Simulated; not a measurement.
# CaNbC3: what a guessed cell relaxes into, part 3 of 4

Where does this trial cell of CaNbC3 go when cell and atoms are let free?

DFT PBE, scalar-relativistic, plane waves, PAW.

## 4. Coarse relaxation, continued

The end of the coarse run is made exact in the group found at a tolerance of 0.06 Å and reduced to its primitive cell.

The input, input.yaml:

```yaml
crystal:
  lattice:
    - [3.6240690729, 0.0, 0.0]
    - [0.0, 3.6240690729, 0.0]
    - [0.0, 0.0, 5.4665955033]
  atoms:
    - { symbol: Ca, position: [0.5, 0.5, 0.5] }
    - { symbol: Nb, position: [0.0, 0.0, 0.0] }
    - { symbol: C, position: [0.5, 0.0, 0.1842546828] }
    - { symbol: C, position: [0.5, 0.5, 0.0] }
    - { symbol: C, position: [0.0, 0.5, 0.8157453172] }
basis:
  ecutwfc: 420
kpoints:
  mp_grid: { grid: [6, 6, 4] }
hamiltonian:
  xc: pbe
scf:
  occupations: { method: gaussian, width: 0.1 }
  lower_state_search: "off"
output:
  forces: true
  stress: true
  eigenvalues: true
relax:
  adjacent_minimum: "off"
  f_tol: 0.04
  max_steps: 70
  cell: { stress_tol: 0.4 }
```

The run is started by

```bash
dft run input.yaml --threads 1 --pin off --max-ram 2048MiB --backend cpu --events-out ev --progress --plain --runs-dir out
```

The log of the run:

```text
Warning: RAYON_NUM_THREADS=1 ignored (pool sized by the plan → 1); use --threads N
Engine: dft, aarch64-unknown-linux-gnu
Pseudopotentials: kind: paw
Pseudopotential: Ca, paw, valence charge 10, recommended cutoff 420 eV (normal), Ca.paw
Pseudopotential: Nb, paw, valence charge 13, recommended cutoff 420 eV (normal), Nb.paw
Pseudopotential: C, paw, valence charge 4, recommended cutoff 420 eV (normal), C.paw
Functional definition: PBE
  parameter kappa = 0.804
  parameter beta = 0.06672455060314922
  exchange = pbe_x(kappa = kappa, mu = beta*pi^2/3)
  correlation = pbe_c(beta = beta)
Crystal: 5 atoms, lattice volume = 71.798 Å³
Basis set: ecut = 420 eV, 1403 PW (Γ), exchange–correlation on 50×50×80 points (8 copies of the dense FFT grid, shifted against one another)
Bands: 23, of which v1, the nominal top of the filled ones, is band 18 counted from 1 (17 counted from 0)
Symmetry: 8 space group operations
Space group: P-4m2 (ITA 115), of the structure as read, at distance tolerance 4.2e-5 Å
k-points: 30 of 144 (time reversal used)
Non-local potential: Ca, projectors of the file, l = 0: 3, l = 1: 2, l = 2: 2
Non-local potential: Nb, projectors of the file, l = 0: 3, l = 1: 2, l = 2: 2, l = 3: 1
Non-local potential: C, projectors of the file, l = 0: 2, l = 1: 2, l = 2: 1
PAW form: soft (Blöchl's): semilocal exchange-correlation on the pseudo side does not see the compensation charge
PAW one-centre angular grid: Ca, 110 points (default); XC on 64 Gauss nodes
PAW one-centre angular grid: Nb, 590 points (default); XC on 64 Gauss nodes
PAW one-centre angular grid: C, 110 points (default); XC on 64 Gauss nodes
Initial density: superposition of atomic densities (neutral atoms: chi_scale 0, normalization atom), corrected by the library's trained network
Initial wavefunctions: pseudopotential atomic-orbital guess
Functional: x = pbe(κ = 0.804, μ = 0.2195149727645171), c = pbe(β = 0.06672455060314922)
SCF iter   1: F=—  HF=-7117.065255 eV  |F-HF|=—  |Δ(HF+E_count)|=         —  Δρ=1.40e-2  dr2=2.66e-1  ethr=1.77e-3  ⟨swp⟩=6.4  Hψ=3543  notcnv=0
preconditioner: auto → none  [insulator: Δε(μ)=0.154 eV  Ē_g=11.546 eV  σ=0.100 eV  W_gap=0.56  n_scr=16 (ndim 8)  ℏωp=21.9 eV  f_vac=0.000  D(μ)=2.25/eV (n_scr^D=16)  ε∞_Penn≈4.6]
SCF iter   2: F=—  HF=-7117.019614 eV  |F-HF|=—  |Δ(HF+E_count)|=   4.56e-2  Δρ=4.22e-3  dr2=2.11e-2  ethr=7.61e-4  ⟨swp⟩=2.3  Hψ=1159  notcnv=0  defer=25
SCF iter   3: F=—  HF=-7117.015184 eV  |F-HF|=—  |Δ(HF+E_count)|=   4.43e-3  Δρ=1.78e-3  dr2=1.45e-3  ethr=6.02e-5  ⟨swp⟩=2.0  Hψ=1065  notcnv=0  defer=25
SCF iter   4: F=—  HF=-7117.015234 eV  |F-HF|=—  |Δ(HF+E_count)|=   4.94e-5  Δρ=6.66e-4  dr2=1.35e-4  ethr=4.13e-6  ⟨swp⟩=2.1  Hψ=800  notcnv=0  defer=25
SCF iter   5: F=—  HF=-7117.015293 eV  |F-HF|=—  |Δ(HF+E_count)|=   5.88e-5  Δρ=9.53e-5  dr2=2.43e-6  ethr=3.86e-7  ⟨swp⟩=2.1  Hψ=872  notcnv=0  defer=25
SCF iter   6: F=—  HF=-7117.015311 eV  |F-HF|=—  |Δ(HF+E_count)|=   1.81e-5  Δρ=1.38e-5  dr2=7.38e-8  ethr=2.86e-10  ⟨swp⟩=7.5  Hψ=3831  notcnv=0
SCF iter   7: F=-7117.015311 eV  HF=-7117.015311 eV  |F-HF|=1.23e-10  |Δ(HF+E_count)|=   6.03e-8  Δρ=1.88e-6  dr2=1.80e-9  ethr=2.11e-10  ⟨swp⟩=2.1  Hψ=2224  notcnv=0
SCF 1 converged in 7 iterations: F = -7117.015311 eV  dr2 = 1.80e-9
relax step   1: F+E_penalty+E_count = -7117.01531078 eV  Δ(F+E_penalty+E_count) = +0.000e0 eV  max|allowed force component| = 3.275e-1 eV/Å  Δτ_max = 0.0000 Å  P = -0.069 GPa  Ω = 71.798 Å³  (7 SCF iters, dr2 threshold 1.00e-7 eV, accepted)
Crystal: 5 atoms, lattice volume = 71.149 Å³
Basis set: ecut = 420 eV, 1391 PW (Γ), exchange–correlation on 50×50×80 points (8 copies of the dense FFT grid, shifted against one another)
Initial density: handed on by an earlier stage of this run
Initial wavefunctions: those handed on with the density
iter 1 solved again at ethr=4.08e-5 eV; its pass at ethr=3.10e-3 eV (dr2=1.43e-2 eV) is discarded
SCF iter   1: F=—  HF=-7117.038425 eV  |F-HF|=—  |Δ(HF+E_count)|=         —  Δρ=4.36e-3  dr2=1.41e-2  ethr=4.08e-5  ⟨swp⟩=1.0  Hψ=4043  notcnv=0
preconditioner: auto → Kerker (q_TF=auto, 2.424 Å⁻¹)  [metal: Δε(μ)=0.049 eV  Ē_g=7.668 eV  σ=0.100 eV  W_gap=0.27  n_scr=16 (ndim 8)  ℏωp=19.2 eV  f_vac=0.000  D(μ)=1.45/eV (n_scr^D=6)]
SCF iter   2: F=—  HF=-7117.036602 eV  |F-HF|=—  |Δ(HF+E_count)|=   1.82e-3  Δρ=2.21e-3  dr2=2.82e-3  ethr=4.04e-5  ⟨swp⟩=2.0  Hψ=805  notcnv=0
SCF iter   3: F=—  HF=-7117.036301 eV  |F-HF|=—  |Δ(HF+E_count)|=   3.01e-4  Δρ=8.04e-4  dr2=4.88e-4  ethr=8.07e-6  ⟨swp⟩=2.0  Hψ=834  notcnv=0
SCF iter   4: F=—  HF=-7117.036271 eV  |F-HF|=—  |Δ(HF+E_count)|=   2.99e-5  Δρ=1.74e-4  dr2=1.63e-5  ethr=1.39e-6  ⟨swp⟩=2.0  Hψ=867  notcnv=0
SCF iter   5: F=—  HF=-7117.036278 eV  |F-HF|=—  |Δ(HF+E_count)|=   7.52e-6  Δρ=7.08e-5  dr2=5.13e-6  ethr=4.67e-8  ⟨swp⟩=2.0  Hψ=971  notcnv=0
SCF iter   6: F=-7117.036279 eV  HF=-7117.036279 eV  |F-HF|=1.77e-7  |Δ(HF+E_count)|=   5.86e-7  Δρ=1.81e-5  dr2=2.84e-7  ethr=1.43e-9  ⟨swp⟩=3.8  Hψ=2980  notcnv=0
SCF 2 converged in 6 iterations: F = -7117.036279 eV  dr2 = 2.84e-7
relax step   2: F+E_penalty+E_count = -7117.03627909 eV  Δ(F+E_penalty+E_count) = -2.097e-2 eV  max|allowed force component| = 9.030e-2 eV/Å  Δτ_max = 0.0301 Å  P = +0.339 GPa  Ω = 71.149 Å³  energy of the carried Pulay correction = +8.222e-4 eV  (6 SCF iters, dr2 threshold 5.00e-7 eV, accepted)
Crystal: 5 atoms, lattice volume = 71.370 Å³
Basis set: ecut = 420 eV, 1407 PW (Γ), exchange–correlation on 50×50×80 points (8 copies of the dense FFT grid, shifted against one another)
iter 1 solved again at ethr=3.55e-6 eV; its pass at ethr=3.10e-3 eV (dr2=1.24e-3 eV) is discarded
SCF iter   1: F=—  HF=-7117.037849 eV  |F-HF|=—  |Δ(HF+E_count)|=         —  Δρ=1.63e-3  dr2=1.25e-3  ethr=3.55e-6  ⟨swp⟩=2.1  Hψ=4189  notcnv=0
preconditioner: auto → Kerker (q_TF=auto, 2.423 Å⁻¹)  [metal: Δε(μ)=0.126 eV  Ē_g=11.542 eV  σ=0.100 eV  W_gap=0.48  n_scr=16 (ndim 8)  ℏωp=22.0 eV  f_vac=0.000  D(μ)=1.27/eV (n_scr^D=6)]
SCF iter   2: F=—  HF=-7117.037691 eV  |F-HF|=—  |Δ(HF+E_count)|=   1.59e-4  Δρ=8.87e-4  dr2=3.13e-4  ethr=3.55e-6  ⟨swp⟩=2.0  Hψ=815  notcnv=0
SCF iter   3: F=—  HF=-7117.037661 eV  |F-HF|=—  |Δ(HF+E_count)|=   2.92e-5  Δρ=2.76e-4  dr2=5.37e-5  ethr=8.94e-7  ⟨swp⟩=1.7  Hψ=778  notcnv=0
SCF iter   4: F=—  HF=-7117.037657 eV  |F-HF|=—  |Δ(HF+E_count)|=   4.56e-6  Δρ=7.13e-5  dr2=3.82e-6  ethr=1.54e-7  ⟨swp⟩=2.0  Hψ=920  notcnv=0
SCF iter   5: F=—  HF=-7117.037657 eV  |F-HF|=—  |Δ(HF+E_count)|=   6.25e-7  Δρ=3.44e-5  dr2=1.47e-6  ethr=1.09e-8  ⟨swp⟩=2.0  Hψ=976  notcnv=0
SCF iter   6: F=-7117.037657 eV  HF=-7117.037657 eV  |F-HF|=7.55e-9  |Δ(HF+E_count)|=   3.76e-9  Δρ=7.66e-6  dr2=5.54e-8  ethr=1.43e-9  ⟨swp⟩=3.1  Hψ=2463  notcnv=0
SCF 3 converged in 6 iterations: F = -7117.037657 eV  dr2 = 5.54e-8
relax step   3: F+E_penalty+E_count = -7117.03765742 eV  Δ(F+E_penalty+E_count) = -1.378e-3 eV  max|allowed force component| = 1.179e-2 eV/Å  Δτ_max = 0.0091 Å  P = -0.211 GPa  Ω = 71.370 Å³  energy of the carried Pulay correction = +5.411e-4 eV  (6 SCF iters, dr2 threshold 5.00e-7 eV, accepted)
Basis set: ecut = 420 eV, 1407 PW (Γ), exchange–correlation on 48×48×80 points (8 copies of the dense FFT grid, shifted against one another)
Initial wavefunctions: pseudopotential atomic-orbital guess (no wavefunctions were taken with the density)
iter 1 solved again at ethr=1.84e-6 eV; its pass at ethr=3.10e-3 eV (dr2=6.43e-4 eV) is discarded
SCF iter   1: F=—  HF=-7117.037679 eV  |F-HF|=—  |Δ(HF+E_count)|=         —  Δρ=6.86e-5  dr2=3.88e-7  ethr=1.84e-6  ⟨swp⟩=2.7  Hψ=4922  notcnv=0
eigensolver tolerance schedule: the retry pair's looser diagonalisation over-reported the residual by 1656.34 of it (diagonalisation noise at 54.56 of the residual, at the tolerance the schedule requests for it); recorded, not acted on — ethr = c·dr2/N_el stays at c = 1.0e-1
preconditioner: auto → Kerker (q_TF=auto, 2.423 Å⁻¹)  [metal: Δε(μ)=0.126 eV  Ē_g=11.544 eV  σ=0.100 eV  W_gap=0.48  n_scr=16 (ndim 8)  ℏωp=22.0 eV  f_vac=0.000  D(μ)=1.26/eV (n_scr^D=6)]
SCF iter   2: F=—  HF=-7117.037705 eV  |F-HF|=—  |Δ(HF+E_count)|=   2.65e-5  Δρ=3.68e-5  dr2=1.23e-7  ethr=1.11e-9  ⟨swp⟩=2.8  Hψ=1253  notcnv=0
SCF iter   3: F=—  HF=-7117.037706 eV  |F-HF|=—  |Δ(HF+E_count)|=   1.33e-6  Δρ=4.23e-6  dr2=1.98e-8  ethr=3.51e-10  ⟨swp⟩=2.0  Hψ=980  notcnv=0
SCF iter   4: F=—  HF=-7117.037706 eV  |F-HF|=—  |Δ(HF+E_count)|=   1.81e-9  Δρ=1.86e-6  dr2=3.53e-9  ethr=5.65e-11  ⟨swp⟩=2.1  Hψ=846  notcnv=0
SCF iter   5: F=-7117.037706 eV  HF=-7117.037706 eV  |F-HF|=5.55e-11  |Δ(HF+E_count)|=   2.13e-9  Δρ=6.93e-7  dr2=5.58e-10  ethr=9.14e-12  ⟨swp⟩=4.8  Hψ=2456  notcnv=0
SCF 4 converged in 5 iterations: F = -7117.037706 eV  dr2 = 5.58e-10
relax step   4: F+E_penalty+E_count = -7117.03770646 eV  Δ(F+E_penalty+E_count) = -4.903e-5 eV  max|allowed force component| = 1.189e-2 eV/Å  Δτ_max = 0.0000 Å  P = -0.213 GPa  Ω = 71.370 Å³  stress off target by 2.39e-1 GPa  SCF on the basis re-selected at this cell (its energy is not comparable with the rows above)  (5 SCF iters)
basis re-selected at this cell: Δ(F+E_penalty+E_count) = -4.903e-5 eV, ΔP = -0.001 GPa vs the last step (what re-selecting the basis moved, of the pressure what is left beyond the Pulay correction that the steps carried, after the strain that the cell walked since its last selection, with what the two solves' SCF thresholds leave and, on support functions, any second-order correction that the steps lacked; it is no measure of the basis error at this ecutwfc). The dense FFT grid was sized anew with the basis: this SCF ran on 24×24×40 points, the steps before it on 25×25×40, so part of this shift can come from that change (see relax.cell in the input reference). This SCF's stress stands 2.39e-1 GPa from its target on what of the cell is left free (relax.cell.stress_tol is 4.00e-1 GPa) and its largest allowed force component is 1.19e-2 eV/Å (relax.f_tol is 4.00e-2 eV/Å): within both
SCF converged after 5 iterations
Free energy (F): -7117.037706 eV
Harris-Foulkes:  -7117.037706 eV  (|F-HF|=5.55e-11)
Internal energy: -7117.031392 eV  (E = F + TS)
E sigma→0 (E₀):  -7117.034549 eV
Entropy (-TS):   -0.006315 eV (-1.263 meV/atom)
Fermi energy:    10.813440 eV
--- Per-component energies (eV) ---
  E_band       = -242.242624
  E_kinetic    = 926.170855
  E_local      = -2073.585949  (includes V_loc(G=0)·N_el)
  E_nonlocal   = 265.260309
  E_hartree    = 694.029068
  E_xc         = -455.219133
  E_vxc        = -560.452336  (∫ρ·V_xc dr)
  E_paw        = -4225.980388  (= ΣΔE_a)
  E_vpaw       = -187.693555  (= ΣTr[D̂ρ^β])
  E_aug_tail   = 0.000016  (compensation charges beyond the density's cutoff)
  E_ewald      = -2247.706168
  E_smearing   = -0.006315  (= −TS)
  E_closure    = 0.000000  (closes the sum)
  Σ components = -7117.037706   (vs F -7117.037706, Δ=0.00e0)
--- Forces (eV/Å), atoms counted from 1 ---
  atom   1  Ca    -0.00000000     0.00000000    -0.00000000
  atom   2  Nb     0.00000000    -0.00000000     0.00000000
  atom   3  C     -0.00000000     0.00000000    -0.01188518
  atom   4  C      0.00000000    -0.00000000     0.00000000
  atom   5  C     -0.00000000     0.00000000     0.01188518
  max |Σ_I F_I| component: 1.82e-15 eV/Å
--- Stress (GPa, compression-positive) ---
       -0.199506       0.000000      -0.000000
        0.000000      -0.199506       0.000000
       -0.000000       0.000000      -0.239461
  P = ⅓ Tr σ = -0.2128 GPa (-2.128 kbar)
--- Band table (eV; the first three rows and the last of 30) ---
  k-point 0: bands = ["-44.5927", "-29.9739", "-20.7635", "-20.7635", "-20.7187", "-11.0634", "-10.9869", "-10.9869", "-3.3872", "0.2364", "3.8966", "6.5271", "6.5952", "6.5952", "7.0814", "7.0814", "8.9262", "9.6688", "11.1621", "12.4940", "13.3025", "13.4401", "13.4401"]
  k-point 1: bands = ["-44.5927", "-29.9739", "-20.7635", "-20.7635", "-20.7184", "-11.0744", "-10.9870", "-10.9870", "-3.2751", "0.0724", "4.1432", "6.0982", "6.5538", "6.5538", "7.1095", "7.1095", "9.1610", "9.5441", "11.1694", "11.9202", "13.2393", "13.4958", "13.4958"]
  k-point 2: bands = ["-44.5927", "-29.9739", "-20.7634", "-20.7634", "-20.7181", "-11.0853", "-10.9872", "-10.9872", "-3.1533", "-0.0979", "4.4889", "5.6200", "6.5170", "6.5170", "7.1325", "7.1325", "9.2107", "9.5848", "11.1767", "11.4159", "13.5580", "13.5580", "13.7258"]
  k-point 29: bands = ["-44.5757", "-29.9412", "-20.9234", "-20.9234", "-20.6874", "-11.1824", "-11.1824", "-10.9994", "-0.8556", "0.4095", "0.4095", "5.7304", "7.2665", "7.2665", "7.4556", "7.6668", "9.8706", "9.8706", "11.4249", "11.7813", "12.5988", "14.2670", "14.8424"]
--- Relaxed structure (3 steps of the walk, 3 accepted, 1 SCFs on fresh bases) ---
  F+E_penalty+E_count = -7117.03770646 eV   max|allowed force component| = 1.189e-2 eV/Å   (the final SCF, on the basis selected at the relaxed cell)
  cell:  # Å, volume = 71.3699 Å³
    - [3.581573084479601, 0.0, -1.0710917830570125e-32]
    - [0.0, 3.581573084479601, 0.0]
    - [-1.615649538433234e-32, 0.0, 5.563748569320296]
  atoms:
    - { symbol: Ca, position: [0.5, 0.5, 0.5000000000000001] }
    - { symbol: Nb, position: [3.002565339374297e-34, 0.0, -1.2693263841669743e-19] }
    - { symbol: C, position: [0.5, 0.0, 0.19141735149594283] }
    - { symbol: C, position: [0.5, 0.5, -1.2693263841669743e-19] }
    - { symbol: C, position: [-1.5145683570295001e-34, 0.5, 0.8085826485040573] }
```

Run time: 18 s. Hardware: 1 thread of Arm Neoverse V2, shared host; peak memory 0.37 GiB.

The steps of the relaxation:

| step | E - E(step 1) (eV/cell) | largest force component (eV/Å) | pressure (GPa) | volume (Å³) |
| --- | --- | --- | --- | --- |
| 1 | 0.0000 | 0.3275 | -0.07 | 71.80 |
| 2 | -0.0210 | 0.0903 | 0.34 | 71.15 |
| 3 | -0.0223 | 0.0118 | -0.21 | 71.37 |
| 4 | -0.0224 | 0.0119 | -0.21 | 71.37 |

Step 1 is the start. Step 4 repeats the geometry before it on a plane-wave basis chosen anew for that cell, so its energy need not be comparable with the rows above.

|  | before | after | change |
| --- | --- | --- | --- |
| a (Å) | 3.624 | 3.582 | -1.2 % |
| b (Å) | 3.624 | 3.582 | -1.2 % |
| c (Å) | 5.467 | 5.564 | +1.8 % |
| volume (Å³/atom) | 14.36 | 14.27 | -0.6 % |
| shortest distance (Å) | 2.073 | 2.084 | +0.5 % |
| space group (0.01 Å) | P-4m2 | P-4m2 | same |

Forces and stress were held to the start's 8 operations: a distortion of lower symmetry was not tested.

[end of part 3 of 4]
